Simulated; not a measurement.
**InPt: equation of state with PBE**

The system is InPt.

```
Pt In
1.0
     1.58244    0.91362    4.32863
    -1.58244    0.91362    4.32863
     0.00000   -1.82725    4.32863
Pt In
1 1
Cartesian
  0.0000 0.0000 0.0000
  0.0000 0.0000 6.4930
```

The cell comes from a database or a generator and needn't be the stable form of this composition.

```
Program             : unnamed code
Task                : equation of state
Functional          : PBE
Potentials or basis : all-electron LAPW, scalar-relativistic
Basis error allowed : 0.0005 eV/atom
k mesh              : 10 × 10 × 10
Occupations         : fermi-dirac, width 0.05 eV
Spin                : no spin polarisation
```

* Equilibrium volume: 18.72 Å³/atom
* Bulk modulus at fixed shape and positions: 131 GPa
* Pressure derivative of the bulk modulus: 5.5

Energy against volume, from the lowest point:
| volume (Å³/atom) | energy (meV/atom) |
| --- | --- |
| 17.648 | 28.40 |
| 18.023 | 11.43 |
| 18.399 | 2.28 |
| 18.774 | 0.00 |
| 19.150 | 3.77 |
| 19.525 | 12.83 |
| 19.901 | 26.54 |

All runs of the series together: 11 min on 1 thread of Arm Neoverse N1, on a shared host.

Caveat: the cell was scaled at fixed shape and fractional positions, which overstates the stiffness of a crystal with free parameters, most of all of layers and chains. Spin-orbit coupling is left out, which matters for the levels of Pt.
